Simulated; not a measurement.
# Molecular dynamics of Sc6Cu5Si6, charge -1

The input (input.yaml):

```yaml
accuracy: low
crystal:
  lattice:
    - [6.510746, 0.0, 0.0]
    - [-3.255373, 5.638471, 0.0]
    - [0.0, 0.0, 8.042986]
  atoms:
    - { symbol: Sc, position: [0.47372829, 0.47497782, 0.24037748] }
    - { symbol: Sc, position: [0.57744627, 0.04362569, 0.23285569] }
    - { symbol: Sc, position: [0.0048424, 0.59092632, 0.21729433] }
    - { symbol: Si, position: [0.67960612, 0.37637677, -0.04137638] }
    - { symbol: Si, position: [0.32029112, 0.65661365, 0.00868465] }
    - { symbol: Si, position: [-0.03988984, -0.03417785, 0.26557037] }
    - { symbol: Cu, position: [0.01421982, 0.23641411, 0.06825952] }
    - { symbol: Cu, position: [0.77867718, 0.75283763, -0.03438906] }
    - { symbol: Sc, position: [0.39207802, 0.41252212, 0.75205278] }
    - { symbol: Sc, position: [0.50534724, -0.01542115, 0.79453319] }
    - { symbol: Sc, position: [0.02571342, 0.548813, 0.72061648] }
    - { symbol: Si, position: [0.68455219, 0.34627039, 0.50440427] }
    - { symbol: Si, position: [0.38088583, 0.72812075, 0.49637295] }
    - { symbol: Si, position: [0.00947489, -0.01190323, 0.73953978] }
    - { symbol: Cu, position: [-0.01242014, 0.26224967, 0.50396388] }
    - { symbol: Cu, position: [0.23353426, -0.03269729, 0.49179176] }
    - { symbol: Cu, position: [0.74345833, 0.71487934, 0.51212459] }
total_charge: -1
basis:
  ecutwfc: 420.0
kpoints:
  mp_grid: { grid: [2, 2, 1] }
hamiltonian:
  xc: pbe
  dispersion: d3bj
scf:
  occupations: { method: fermi_dirac, width: 0.05 }
  lower_state_search: "off"
md:
  timestep: 2
  n_steps: 380
  ensemble: nvt_langevin
  temperature: 2400.0
  initial_velocities: maxwell_boltzmann
  seed: 633410
  friction: 0.005
```

Launched with:

```bash
$ dft run input.yaml --threads 1 --pin off --max-ram 3072MiB --backend cpu --events-out ev --progress --plain --runs-dir out
```

It goes on from the last frame of an earlier run, with new velocities.

Output, in part (step lines):

```
md step     0: t =     0.00 fs  T =  2258.8 K  F+E_penalty+E_count = -49758.06422418 eV  E_kin = 4.963584 eV  (14 SCF iters)
[... lines left out ...]
```

The steps, from the saved trajectory:

```
time (fs)  T (K)  potential energy less start (eV)
      0.0   2259                             0.000
     24.0   2197                             0.456
     48.0   2052                             1.303
     72.0   2095                             2.511
     96.0   2046                             2.403
    120.0   2476                             1.783
    144.0   2448                             1.316
    168.0   2368                             1.426
    192.0   2279                             1.476
    216.0   2753                             1.458
    240.0   2495                             1.756
    264.0   2013                             2.202
    288.0   1783                             1.756
    312.0   1495                             1.174
    336.0   1785                            -0.016
    360.0   2052                            -0.537
    384.0   1617                             0.218
    408.0   1931                             0.112
    432.0   2054                             0.220
    456.0   2070                             0.454
    480.0   1883                             1.068
    504.0   2130                             0.429
    528.0   2176                             0.517
    552.0   1526                             1.507
    576.0   2537                            -0.766
    600.0   1892                             0.364
    624.0   1792                             0.885
    648.0   2384                             0.554
    672.0   2689                             1.016
    696.0   2244                             3.303
    720.0   2328                             2.492
    744.0   2757                             0.075
```

All steps were run. The mean temperature of the second half is 12 % below the set value. A run of 0.76 ps of so small a system gives no equilibrium averages. Limits of this set-up: coarse k mesh, low accuracy level, charged cell in a uniform background, uncorrected.

Mean squared displacements from the first frame to the last, about the centre of mass: Sc 0.18 Å², Si 0.16 Å², Cu 0.50 Å².

Last frame:

```xyz
17
Lattice="6.5107 0.0000 0.0000 -3.2554 5.6385 0.0000 0.0000 0.0000 8.0430" Properties=species:S:1:pos:R:3
Sc 1.342 3.751 1.149
Sc 3.070 1.252 1.049
Sc -1.888 4.097 1.236
Si 2.838 3.020 -0.640
Si -0.216 5.077 -0.666
Si -0.035 1.186 1.239
Cu -0.961 2.537 -0.776
Cu 2.823 5.543 -0.734
Sc 1.269 3.941 5.722
Sc 3.235 1.211 5.645
Sc -2.009 4.027 5.544
Si 2.872 3.021 3.293
Si -0.253 4.790 3.543
Si -0.044 1.092 5.599
Cu -0.544 2.460 3.490
Cu 1.066 0.299 3.539
Cu 1.785 5.717 2.999
```

The run took 25 min on 1 thread of Intel(R) Xeon(R) 6975P-C (Granite Rapids) (shared host), peak memory 0.87 GiB.
